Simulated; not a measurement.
# ReC6: one candidate of a structure search, part 2 of 3

The task: take a trial cell of ReC6 to zero force and stress.

DFT PBE, scalar-relativistic, plane waves, PAW. Earlier steps stand in the parts before.

## (4) Coarse relaxation, continued

The end of the coarse run is made exact in the group found at a tolerance of 0.06 Å and reduced to its primitive cell.

The input, input.yaml:

```yaml
crystal:
  lattice:
    - [0.0, 3.058115544, 3.058115544]
    - [3.058115544, 0.0, 3.058115544]
    - [3.058115544, 3.058115544, 0.0]
  atoms:
    - { symbol: Re, position: [0.0, 0.0, 0.0] }
    - { symbol: C, position: [0.5, 0.5, 0.0] }
    - { symbol: C, position: [0.5, 0.0, 0.5] }
    - { symbol: C, position: [0.0, 0.0, 0.5] }
    - { symbol: C, position: [0.0, 0.5, 0.0] }
    - { symbol: C, position: [0.0, 0.5, 0.5] }
    - { symbol: C, position: [0.5, 0.0, 0.0] }
basis:
  ecutwfc: 420
kpoints:
  mp_grid: { grid: [6, 6, 6] }
hamiltonian:
  xc: pbe
scf:
  occupations: { method: gaussian, width: 0.1 }
  lower_state_search: "off"
output:
  forces: true
  stress: true
  eigenvalues: true
relax:
  adjacent_minimum: "off"
  f_tol: 0.04
  max_steps: 70
  cell: { stress_tol: 0.4 }
```

On the command line:

```bash
$ dft run input.yaml --threads 1 --pin off --max-ram 2048MiB --backend cpu --events-out ev --progress --plain --runs-dir out
```

The program printed:

```text
Warning: RAYON_NUM_THREADS=1 ignored (pool sized by the plan → 1); use --threads N
Engine: dft, aarch64-unknown-linux-gnu
Pseudopotentials: kind: paw
Pseudopotential: Re, paw, valence charge 15, recommended cutoff 420 eV (normal), Re.paw
Pseudopotential: C, paw, valence charge 4, recommended cutoff 420 eV (normal), C.paw
Functional definition: PBE
  parameter kappa = 0.804
  parameter beta = 0.06672455060314922
  exchange = pbe_x(kappa = kappa, mu = beta*pi^2/3)
  correlation = pbe_c(beta = beta)
Crystal: 7 atoms, lattice volume = 57.199 Å³
Basis set: ecut = 420 eV, 1139 PW (Γ), exchange–correlation on 60×60×60 points (8 copies of the dense FFT grid, shifted against one another)
Bands: 27, of which v1, the nominal top of the filled ones, is band 20 counted from 1 (19 counted from 0)
Symmetry: 48 space group operations
Space group: Fm-3m (ITA 225), of the structure as read, at distance tolerance 3.9e-5 Å
k-points: 16 of 216
Non-local potential: Re, projectors of the file, l = 0: 3, l = 1: 2, l = 2: 2, l = 3: 1
Non-local potential: C, projectors of the file, l = 0: 2, l = 1: 2, l = 2: 1
PAW form: soft (Blöchl's): semilocal exchange-correlation on the pseudo side does not see the compensation charge
PAW one-centre angular grid: Re, 590 points (default); XC on 64 Gauss nodes
PAW one-centre angular grid: C, 110 points (default); XC on 64 Gauss nodes
Initial density: superposition of atomic densities (neutral atoms: chi_scale 0, normalization atom), corrected by the library's trained network
Initial wavefunctions: pseudopotential atomic-orbital guess
Functional: x = pbe(κ = 0.804, μ = 0.2195149727645171), c = pbe(β = 0.06672455060314922)
SCF iter   1: F=—  HF=-12351.884960 eV  |F-HF|=—  |Δ(HF+E_count)|=         —  Δρ=1.25e-2  dr2=7.46e-2  ethr=1.77e-3  ⟨swp⟩=5.4  Hψ=1814  notcnv=0
preconditioner: auto → LDOS  [insulator: Δε(μ)=0.293 eV  Ē_g=9.780 eV  σ=0.100 eV  W_gap=0.86  n_scr=14 (ndim 8)  ℏωp=27.3 eV  f_vac=0.010  D(μ)=1.56/eV (n_scr^D=14)  ε∞_Penn≈8.8  β→1.0]
SCF iter   2: F=—  HF=-12351.880174 eV  |F-HF|=—  |Δ(HF+E_count)|=   4.79e-3  Δρ=4.22e-3  dr2=1.86e-2  ethr=1.91e-4  ⟨swp⟩=2.1  Hψ=879  notcnv=0  defer=21
preconditioner: auto → none  [insulator: Δε(μ)=0.208 eV  Ē_g=9.761 eV  σ=0.100 eV  W_gap=0.78  n_scr=14 (ndim 8)  ℏωp=27.3 eV  f_vac=0.005  D(μ)=1.59/eV (n_scr^D=14)  ε∞_Penn≈8.8  β→0.5]
SCF iter   3: F=—  HF=-12351.877906 eV  |F-HF|=—  |Δ(HF+E_count)|=   2.27e-3  Δρ=3.08e-3  dr2=9.77e-3  ethr=4.78e-5  ⟨swp⟩=2.0  Hψ=645  notcnv=0  defer=21
SCF iter   4: F=—  HF=-12351.876543 eV  |F-HF|=—  |Δ(HF+E_count)|=   1.36e-3  Δρ=1.13e-3  dr2=1.18e-3  ethr=2.51e-5  ⟨swp⟩=1.8  Hψ=468  notcnv=0  defer=21
SCF iter   5: F=—  HF=-12351.876461 eV  |F-HF|=—  |Δ(HF+E_count)|=   8.20e-5  Δρ=2.37e-4  dr2=5.52e-5  ethr=3.03e-6  ⟨swp⟩=1.9  Hψ=489  notcnv=0  defer=21
SCF iter   6: F=—  HF=-12351.876473 eV  |F-HF|=—  |Δ(HF+E_count)|=   1.16e-5  Δρ=3.01e-5  dr2=8.40e-7  ethr=1.42e-7  ⟨swp⟩=2.1  Hψ=561  notcnv=0  defer=10
SCF iter   7: F=-12351.876473 eV  HF=-12351.876473 eV  |F-HF|=5.95e-10  |Δ(HF+E_count)|=   6.06e-9  Δρ=2.32e-6  dr2=2.21e-9  ethr=2.56e-10  ⟨swp⟩=9.3  Hψ=2051  notcnv=0
SCF 1 converged in 7 iterations: F = -12351.876473 eV  dr2 = 2.21e-9
relax step   1: F+E_penalty+E_count = -12351.87647252 eV  Δ(F+E_penalty+E_count) = +0.000e0 eV  max|allowed force component| = 4.883e-30 eV/Å  Δτ_max = 0.0000 Å  P = +1.983 GPa  Ω = 57.199 Å³  (7 SCF iters, dr2 threshold 1.00e-7 eV, accepted)
Crystal: 7 atoms, lattice volume = 57.535 Å³
Initial density: handed on by an earlier stage of this run
Initial wavefunctions: those handed on with the density
iter 1 solved again at ethr=6.43e-7 eV; its pass at ethr=3.10e-3 eV (dr2=2.51e-4 eV) is discarded
SCF iter   1: F=—  HF=-12351.877924 eV  |F-HF|=—  |Δ(HF+E_count)|=         —  Δρ=6.59e-4  dr2=2.09e-4  ethr=6.43e-7  ⟨swp⟩=2.0  Hψ=2333  notcnv=0
preconditioner: auto → none  [insulator: Δε(μ)=0.240 eV  Ē_g=9.715 eV  σ=0.100 eV  W_gap=0.81  n_scr=14 (ndim 8)  ℏωp=27.3 eV  f_vac=0.005  D(μ)=1.59/eV (n_scr^D=14)  ε∞_Penn≈8.9]
SCF iter   2: F=—  HF=-12351.877876 eV  |F-HF|=—  |Δ(HF+E_count)|=   4.82e-5  Δρ=2.34e-4  dr2=2.59e-5  ethr=5.36e-7  ⟨swp⟩=2.1  Hψ=678  notcnv=0
iter 3 did not close the SCF: its close was put off for the readings that it lacked (scf_convergence_deferred on its scf_iter line)
SCF iter   3: F=-12351.877872 eV  HF=-12351.877872 eV  |F-HF|=2.06e-7  |Δ(HF+E_count)|=   3.67e-6  Δρ=2.82e-5  dr2=2.62e-7  ethr=6.64e-8  ⟨swp⟩=2.0  Hψ=674  notcnv=0
iter 4 did not close the SCF: its close was put off for the readings that it lacked (scf_convergence_deferred on its scf_iter line)
SCF iter   4: F=-12351.877872 eV  HF=-12351.877872 eV  |F-HF|=3.14e-9  |Δ(HF+E_count)|=   2.34e-7  Δρ=4.65e-6  dr2=7.19e-9  ethr=6.73e-10  ⟨swp⟩=2.4  Hψ=627  notcnv=0
iter 5 did not close the SCF: its close was put off for the readings that it lacked (scf_convergence_deferred on its scf_iter line)
SCF iter   5: F=-12351.877872 eV  HF=-12351.877872 eV  |F-HF|=8.73e-11  |Δ(HF+E_count)|=   5.56e-9  Δρ=3.98e-7  dr2=4.78e-11  ethr=1.84e-11  ⟨swp⟩=2.1  Hψ=688  notcnv=0
SCF iter   6: F=-12351.877872 eV  HF=-12351.877872 eV  |F-HF|=3.64e-12  |Δ(HF+E_count)|=  1.24e-10  Δρ=8.27e-8  dr2=3.76e-12  ethr=1.00e-12  ⟨swp⟩=1.0  Hψ=1136  notcnv=0
SCF 2 converged in 6 iterations: F = -12351.877872 eV  dr2 = 3.76e-12
relax step   2: F+E_penalty+E_count = -12351.87787237 eV  Δ(F+E_penalty+E_count) = -1.400e-3 eV  max|allowed force component| = 2.085e-30 eV/Å  Δτ_max = 0.0000 Å  P = +0.422 GPa  Ω = 57.535 Å³  energy of the carried Pulay correction = -1.109e-3 eV  (6 SCF iters, dr2 threshold 7.00e-7 eV, accepted)
Crystal: 7 atoms, lattice volume = 57.626 Å³
iter 1 solved again at ethr=4.68e-8 eV; its pass at ethr=3.10e-3 eV (dr2=1.83e-5 eV) is discarded
SCF iter   1: F=—  HF=-12351.877688 eV  |F-HF|=—  |Δ(HF+E_count)|=         —  Δρ=1.78e-4  dr2=1.52e-5  ethr=4.68e-8  ⟨swp⟩=2.0  Hψ=2295  notcnv=0
preconditioner: auto → none  [insulator: Δε(μ)=0.243 eV  Ē_g=9.701 eV  σ=0.100 eV  W_gap=0.82  n_scr=14 (ndim 8)  ℏωp=27.2 eV  f_vac=0.005  D(μ)=1.59/eV (n_scr^D=14)  ε∞_Penn≈8.9]
SCF iter   2: F=—  HF=-12351.877693 eV  |F-HF|=—  |Δ(HF+E_count)|=   5.42e-6  Δρ=6.31e-5  dr2=1.87e-6  ethr=3.90e-8  ⟨swp⟩=2.1  Hψ=678  notcnv=0
iter 3 did not close the SCF: its close was put off for the readings that it lacked (scf_convergence_deferred on its scf_iter line)
SCF iter   3: F=-12351.877693 eV  HF=-12351.877693 eV  |F-HF|=1.50e-8  |Δ(HF+E_count)|=   2.64e-7  Δρ=7.66e-6  dr2=1.92e-8  ethr=4.81e-9  ⟨swp⟩=2.0  Hψ=674  notcnv=0
iter 4 did not close the SCF: its close was put off for the readings that it lacked (scf_convergence_deferred on its scf_iter line)
SCF iter   4: F=-12351.877693 eV  HF=-12351.877693 eV  |F-HF|=2.42e-10  |Δ(HF+E_count)|=   1.68e-8  Δρ=1.25e-6  dr2=5.08e-10  ethr=4.92e-11  ⟨swp⟩=2.4  Hψ=639  notcnv=0
iter 5 did not close the SCF: its close was put off for the readings that it lacked (scf_convergence_deferred on its scf_iter line)
SCF iter   5: F=-12351.877693 eV  HF=-12351.877693 eV  |F-HF|=2.00e-11  |Δ(HF+E_count)|=  4.00e-10  Δρ=1.05e-7  dr2=3.31e-12  ethr=1.30e-12  ⟨swp⟩=2.2  Hψ=706  notcnv=0
SCF iter   6: F=-12351.877693 eV  HF=-12351.877693 eV  |F-HF|=3.64e-12  |Δ(HF+E_count)|=  1.27e-11  Δρ=1.97e-8  dr2=2.54e-13  ethr=1.00e-12  ⟨swp⟩=1.0  Hψ=928  notcnv=0
SCF 3 converged in 6 iterations: F = -12351.877693 eV  dr2 = 2.54e-13
relax step   3: F+E_penalty+E_count = -12351.87769301 eV  Δ(F+E_penalty+E_count) = +1.794e-4 eV  max|allowed force component| = 2.036e-29 eV/Å  Δτ_max = 0.0000 Å  P = +0.005 GPa  Ω = 57.626 Å³  energy of the carried Pulay correction = -1.410e-3 eV  (6 SCF iters, dr2 threshold 4.46e-7 eV, accepted)
Initial wavefunctions: pseudopotential atomic-orbital guess (no wavefunctions were taken with the density)
iter 1 solved again at ethr=1.08e-7 eV; its pass at ethr=3.10e-3 eV (dr2=4.20e-5 eV) is discarded
SCF iter   1: F=—  HF=-12351.879455 eV  |F-HF|=—  |Δ(HF+E_count)|=         —  Δρ=5.72e-5  dr2=2.94e-7  ethr=1.08e-7  ⟨swp⟩=4.4  Hψ=3119  notcnv=0
preconditioner: auto → none  [insulator: Δε(μ)=0.244 eV  Ē_g=9.701 eV  σ=0.100 eV  W_gap=0.82  n_scr=14 (ndim 8)  ℏωp=27.2 eV  f_vac=0.005  D(μ)=1.59/eV (n_scr^D=14)  ε∞_Penn≈8.9]
SCF iter   2: F=—  HF=-12351.879466 eV  |F-HF|=—  |Δ(HF+E_count)|=   1.10e-5  Δρ=2.77e-5  dr2=5.07e-8  ethr=7.54e-10  ⟨swp⟩=2.3  Hψ=762  notcnv=0
iter 3 did not close the SCF: its close was put off for the readings that it lacked (scf_convergence_deferred on its scf_iter line)
SCF iter   3: F=-12351.879466 eV  HF=-12351.879466 eV  |F-HF|=1.01e-8  |Δ(HF+E_count)|=   4.56e-7  Δρ=4.19e-6  dr2=1.48e-9  ethr=1.30e-10  ⟨swp⟩=2.0  Hψ=701  notcnv=0
iter 4 did not close the SCF: its close was put off for the readings that it lacked (scf_convergence_deferred on its scf_iter line)
SCF iter   4: F=-12351.879466 eV  HF=-12351.879466 eV  |F-HF|=4.55e-11  |Δ(HF+E_count)|=   1.05e-8  Δρ=4.62e-7  dr2=2.68e-11  ethr=3.81e-12  ⟨swp⟩=2.0  Hψ=727  notcnv=0
iter 5 did not close the SCF: its close was put off for the readings that it lacked (scf_convergence_deferred on its scf_iter line)
SCF iter   5: F=-12351.879466 eV  HF=-12351.879466 eV  |F-HF|=5.46e-12  |Δ(HF+E_count)|=  5.82e-11  Δρ=2.67e-8  dr2=3.75e-13  ethr=1.00e-12  ⟨swp⟩=1.0  Hψ=432  notcnv=0
iter 6 did not close the SCF: its close was put off for the readings that it lacked (scf_convergence_deferred on its scf_iter line)
SCF iter   6: F=-12351.879466 eV  HF=-12351.879466 eV  |F-HF|=3.64e-12  |Δ(HF+E_count)|=  1.82e-12  Δρ=5.92e-9  dr2=1.94e-14  ethr=1.00e-12  ⟨swp⟩=1.0  Hψ=432  notcnv=0
SCF iter   7: F=-12351.879466 eV  HF=-12351.879466 eV  |F-HF|=0.00e0  |Δ(HF+E_count)|=  5.46e-12  Δρ=2.08e-9  dr2=1.05e-15  ethr=1.00e-12  ⟨swp⟩=1.8  Hψ=1010  notcnv=0
SCF 4 converged in 7 iterations: F = -12351.879466 eV  dr2 = 1.05e-15
relax step   4: F+E_penalty+E_count = -12351.87946644 eV  Δ(F+E_penalty+E_count) = -1.773e-3 eV  max|allowed force component| = 1.818e-29 eV/Å  Δτ_max = 0.0000 Å  P = +0.042 GPa  Ω = 57.626 Å³  stress off target by 4.21e-2 GPa  SCF on the basis re-selected at this cell (its energy is not comparable with the rows above)  (7 SCF iters)
basis re-selected at this cell: Δ(F+E_penalty+E_count) = -1.773e-3 eV, ΔP = +0.037 GPa vs the last step (what re-selecting the basis moved, of the pressure what is left beyond the Pulay correction that the steps carried, after the strain that the cell walked since its last selection, with what the two solves' SCF thresholds leave and, on support functions, any second-order correction that the steps lacked; it is no measure of the basis error at this ecutwfc). This SCF's stress stands 4.21e-2 GPa from its target on what of the cell is left free (relax.cell.stress_tol is 4.00e-1 GPa) and its largest allowed force component is 1.82e-29 eV/Å (relax.f_tol is 4.00e-2 eV/Å): within both
SCF converged after 7 iterations
Free energy (F): -12351.879466 eV
Harris-Foulkes:  -12351.879466 eV  (|F-HF|=0.00e0)
Internal energy: -12351.871502 eV  (E = F + TS)
E sigma→0 (E₀):  -12351.875484 eV
Entropy (-TS):   -0.007964 eV (-1.138 meV/atom)
Fermi energy:    14.305927 eV
--- Per-component energies (eV) ---
  E_band       = -91.311278
  E_kinetic    = 1033.567469
  E_local      = -1609.631700  (includes V_loc(G=0)·N_el)
  E_nonlocal   = 212.866652
  E_hartree    = 547.439947
  E_xc         = -685.116296
  E_vxc        = -652.058134  (∫ρ·V_xc dr)
  E_paw        = -9244.789556  (= ΣΔE_a)
  E_vpaw       = -170.935414  (= ΣTr[D̂ρ^β])
  E_aug_tail   = -0.000045  (compensation charges beyond the density's cutoff)
  E_ewald      = -2606.207974
  E_smearing   = -0.007964  (= −TS)
  E_closure    = 0.000000  (closes the sum)
  Σ components = -12351.879466   (vs F -12351.879466, Δ=0.00e0)
--- Forces (eV/Å), atoms counted from 1 ---
  atom   1  Re    -0.00000000     0.00000000    -0.00000000
  atom   2  C      0.00000000    -0.00000000     0.00000000
  atom   3  C      0.00000000    -0.00000000     0.00000000
  atom   4  C      0.00000000    -0.00000000     0.00000000
  atom   5  C      0.00000000    -0.00000000     0.00000000
  atom   6  C      0.00000000    -0.00000000    -0.00000000
  atom   7  C      0.00000000    -0.00000000    -0.00000000
  max |Σ_I F_I| component: 5.57e-29 eV/Å
--- Stress (GPa, compression-positive) ---
        0.042086       0.000000       0.000000
        0.000000       0.042086       0.000000
        0.000000       0.000000       0.042086
  P = ⅓ Tr σ = 0.0421 GPa (0.421 kbar)
--- Band table (eV; the first three rows and the last of 16) ---
  k-point 0: bands = ["-67.4881", "-29.4504", "-29.4504", "-29.4504", "-3.7416", "3.0013", "3.0013", "3.0013", "5.0781", "6.4127", "6.4127", "7.9027", "7.9027", "7.9027", "8.7826", "8.7826", "8.7826", "15.6085", "15.6085", "15.6085", "15.6660", "15.6660", "15.6660", "16.0401", "16.0401", "19.5805", "19.9805"]
  k-point 1: bands = ["-67.4881", "-29.4518", "-29.4504", "-29.4504", "-3.4382", "1.9203", "3.1273", "3.1273", "5.8039", "5.8039", "6.1301", "7.2579", "7.8931", "7.8931", "8.7678", "9.8834", "9.8834", "13.5088", "13.5088", "15.8021", "15.8894", "15.8894", "16.1514", "17.9493", "17.9493", "18.9588", "19.8009"]
  k-point 2: bands = ["-67.4881", "-29.4545", "-29.4505", "-29.4505", "-2.5875", "0.4011", "3.3864", "3.3864", "5.1660", "5.1660", "5.5302", "7.3118", "7.7755", "7.7755", "10.1673", "11.6283", "11.6283", "12.3895", "12.3895", "15.9024", "15.9024", "15.9848", "16.3093", "17.0711", "17.4469", "17.4469", "19.0986"]
  k-point 15: bands = ["-67.4881", "-29.4546", "-29.4526", "-29.4516", "-0.5151", "0.1061", "0.6639", "2.0389", "3.9731", "5.7595", "6.5720", "6.9164", "8.2933", "10.2539", "11.6761", "11.7626", "12.2669", "12.3753", "12.8222", "13.6852", "14.7275", "15.3887", "16.0522", "16.4422", "17.3805", "17.9281", "18.1718"]
--- Relaxed structure (3 steps of the walk, 3 accepted, 1 SCFs on fresh bases) ---
  F+E_penalty+E_count = -12351.87946644 eV   max|allowed force component| = 1.818e-29 eV/Å   (the final SCF, on the basis selected at the relaxed cell)
  cell:  # Å, volume = 57.6261 Å³
    - [2.929838918914964e-34, 3.065701295097133, 3.065701295097133]
    - [3.065701295097133, 4.458450528783641e-35, 3.065701295097133]
    - [3.065701295097133, 3.065701295097133, 2.1018409635694307e-34]
  atoms:
    - { symbol: Re, position: [-4.296328277288405e-36, 4.636051576651473e-36, 3.5641659941783355e-36] }
    - { symbol: C, position: [0.49999999999999994, 0.49999999999999994, 0.0] }
    - { symbol: C, position: [0.49999999999999994, 0.0, 0.4999999999999999] }
    - { symbol: C, position: [1.700232214110361e-35, 1.700232214110361e-35, 0.49999999999999994] }
    - { symbol: C, position: [0.0, 0.49999999999999994, 0.0] }
    - { symbol: C, position: [0.0, 0.49999999999999994, 0.4999999999999999] }
    - { symbol: C, position: [0.49999999999999994, 0.0, 0.0] }
```

Run time: 6.6 s. Hardware: 1 thread of Arm Neoverse V1, shared host; peak memory 0.32 GiB.

Step by step:

```
step  E - E(step 1) (eV/cell)  largest force component (eV/Å)  pressure (GPa)  volume (Å³)
   1                   0.0000                          0.0000            1.98        57.20
   2                  -0.0014                          0.0000            0.42        57.53
   3                  -0.0012                          0.0000            0.01        57.63
   4                  -0.0030                          0.0000            0.04        57.63
```

Step 1 is the start. Step 4 repeats the geometry before it on a plane-wave basis chosen anew for that cell, so its energy need not be comparable with the rows above.

Lengths and angles in the start's conventional setting:

|  | before | after | change |
| --- | --- | --- | --- |
| a (Å) | 6.116 | 6.131 | +0.2 % |
| b (Å) | 6.116 | 6.131 | +0.2 % |
| c (Å) | 6.116 | 6.131 | +0.2 % |
| volume (Å³/atom) | 8.17 | 8.23 | +0.7 % |
| shortest distance (Å) | 2.162 | 2.168 | +0.2 % |
| space group (0.01 Å) | Fm-3m | Fm-3m | same |

The run keeps the 48 symmetry operations of the start, so it could not have lowered the symmetry.

(Continued in part 3 of 3.)
